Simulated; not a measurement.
# Ionising sulfur step by step, S to S¹⁵⁺

Aim: the successive ionisation energies of sulfur, each ion in the ground configuration that NIST lists, set against the tabulated values. Each value is a difference of total energies (Δ-SCF).

Program: a radial shooting solver on a logarithmic mesh, Libxc functionals. Level of theory: non-relativistic Kohn-Sham, LDA (Slater exchange, Perdew-Wang correlation), spin-unpolarised, spherical densities, point nucleus. These are calculated values, not measurements, unless marked.

### 1 Starting point

```
element             : sulfur (Z = 16)
charges             : 0 to 15
first configuration : [Ne] 3s2 3p4
last configuration  : 1s1
```

Outer shells as boxes (Hund's rule):

S
```
[Ne] core
3s [↑↓]
3p [↑↓][↑ ][↑ ]
```

S¹⁵⁺
```
1s [↑ ]
```

### 2 S, [Ne] 3s2 3p4

Input:

```text
Z 16
configuration [Ne] 3s2 3p4
relativity non-relativistic
functional lda,pw
spin unpolarised
nucleus point
```

### 3 S⁺, [Ne] 3s2 3p3

Input:

```text
Z 16
configuration [Ne] 3s2 3p3
relativity non-relativistic
functional lda,pw
spin unpolarised
nucleus point
```

### 4 S²⁺, [Ne] 3s2 3p2

Input:

```text
Z 16
configuration [Ne] 3s2 3p2
relativity non-relativistic
functional lda,pw
spin unpolarised
nucleus point
```

### 5 S³⁺, [Ne] 3s2 3p1

Input:

```text
Z 16
configuration [Ne] 3s2 3p1
relativity non-relativistic
functional lda,pw
spin unpolarised
nucleus point
```

### 6 S⁴⁺, [Ne] 3s2

Input:

```text
Z 16
configuration [Ne] 3s2 3p0 4s0
relativity non-relativistic
functional lda,pw
spin unpolarised
nucleus point
```

### 7 S⁵⁺, [Ne] 3s1

Input:

```text
Z 16
configuration [Ne] 3s1
relativity non-relativistic
functional lda,pw
spin unpolarised
nucleus point
```

### 8 S⁶⁺, [Ne]

Input:

```text
Z 16
configuration [Ne]
relativity non-relativistic
functional lda,pw
spin unpolarised
nucleus point
```

### 9 S⁷⁺, [He] 2s2 2p5

Input:

```text
Z 16
configuration [He] 2s2 2p5
relativity non-relativistic
functional lda,pw
spin unpolarised
nucleus point
```

### 10 S⁸⁺, [He] 2s2 2p4

Input:

```text
Z 16
configuration [He] 2s2 2p4
relativity non-relativistic
functional lda,pw
spin unpolarised
nucleus point
```

### 11 S⁹⁺, [He] 2s2 2p3

Input:

```text
Z 16
configuration [He] 2s2 2p3
relativity non-relativistic
functional lda,pw
spin unpolarised
nucleus point
```

### 12 S¹⁰⁺, [He] 2s2 2p2

Input:

```text
Z 16
configuration [He] 2s2 2p2
relativity non-relativistic
functional lda,pw
spin unpolarised
nucleus point
```

### 13 S¹¹⁺, [He] 2s2 2p1

Input:

```text
Z 16
configuration [He] 2s2 2p1 3s0 3p0
relativity non-relativistic
functional lda,pw
spin unpolarised
nucleus point
```

### 14 S¹²⁺, [He] 2s2

Input:

```text
Z 16
configuration [He] 2s2 2p0 3s0
relativity non-relativistic
functional lda,pw
spin unpolarised
nucleus point
```

### 15 S¹³⁺, [He] 2s1

Input:

```text
Z 16
configuration [He] 2s1 2p0 3s0
relativity non-relativistic
functional lda,pw
spin unpolarised
nucleus point
```

### 16 S¹⁴⁺, [He]

Input:

```text
Z 16
configuration [He]
relativity non-relativistic
functional lda,pw
spin unpolarised
nucleus point
```

### 17 S¹⁵⁺, 1s1

Input:

```text
Z 16
configuration 1s1 2s0 2p0
relativity non-relativistic
functional lda,pw
spin unpolarised
nucleus point
```

Before running it: what results should come out? Wanted: for each run, species; configuration; Δ-SCF; −ε(HOMO); NIST; error.

As calculated:

```csv
species,configuration,Δ-SCF (eV),−ε(HOMO) (eV),NIST (eV),error (%)
S,[Ne] 3s2 3p4,11.872,7.119,10.360 (exp.),+14.6
S⁺,[Ne] 3s2 3p3,22.382,16.892,23.338 (exp.),-4.1
S²⁺,[Ne] 3s2 3p2,34.163,28.082,34.86 (semi-emp.),-2.0
S³⁺,[Ne] 3s2 3p1,46.983,40.418,47.22 (semi-emp.),-0.5
S⁴⁺,[Ne] 3s2,73.223,65.874,72.595 (exp.),+0.9
S⁵⁺,[Ne] 3s1,87.691,80.596,88.053 (exp.),-0.4
S⁶⁺,[Ne],282.27,257.92,280.95 (exp.),+0.5
S⁷⁺,[He] 2s2 2p5,332.87,307.10,328.79 (exp.),+1.2
S⁸⁺,[He] 2s2 2p4,386.22,359.10,379.8 (semi-emp.),+1.7
S⁹⁺,[He] 2s2 2p3,442.17,413.78,447.7 (semi-emp.),-1.2
S¹⁰⁺,[He] 2s2 2p2,500.50,470.96,504.6 (semi-emp.),-0.8
S¹¹⁺,[He] 2s2 2p1,560.84,530.37,564.41 (semi-emp.),-0.6
S¹²⁺,[He] 2s2,648.95,622.57,652.0 (semi-emp.),-0.5
S¹³⁺,[He] 2s1,699.33,675.11,706.99 (theory),-1.1
S¹⁴⁺,[He],3222.8,3105.8,3223.8 (theory),-0.0
S¹⁵⁺,1s1,3442.7,3338.6,3494.2 (theory),-1.5
```

**Reading.** Reference values: NIST Atomic Spectra Database (exp. measured, semi-emp. semi-empirical, theory a theoretical value adopted there). The steepest step, after dividing by the final charge, comes at S¹⁴⁺ in [He], where the value goes from 699.33 to 3222.8 eV. There the highest level belongs to another shell. The Δ-SCF values miss the measured or semi-empirical entries by +0.7 % in the signed mean; the largest miss is +14.6 % (S). Minus the highest eigenvalue gives 60 to 97 % of the Δ-SCF value along the ladder. Spin polarisation and multiplet splitting are left out, so open shells lie too high by an amount that depends on their filling.

**Sources of the measured values.**

From NIST Atomic Spectra Database: ionisation energy of S 10.36 eV; ionisation energy of S⁺ 23.3379 eV; ionisation energy of S⁴⁺ 72.5945 eV; ionisation energy of S⁵⁺ 88.0529 eV; ionisation energy of S⁶⁺ 280.954 eV; ionisation energy of S⁷⁺ 328.794 eV.

Run times: 16 timed runs behind this took 0.02 to 0.08 s of wall time each (median 0.05 s), on one thread (processor not recorded).
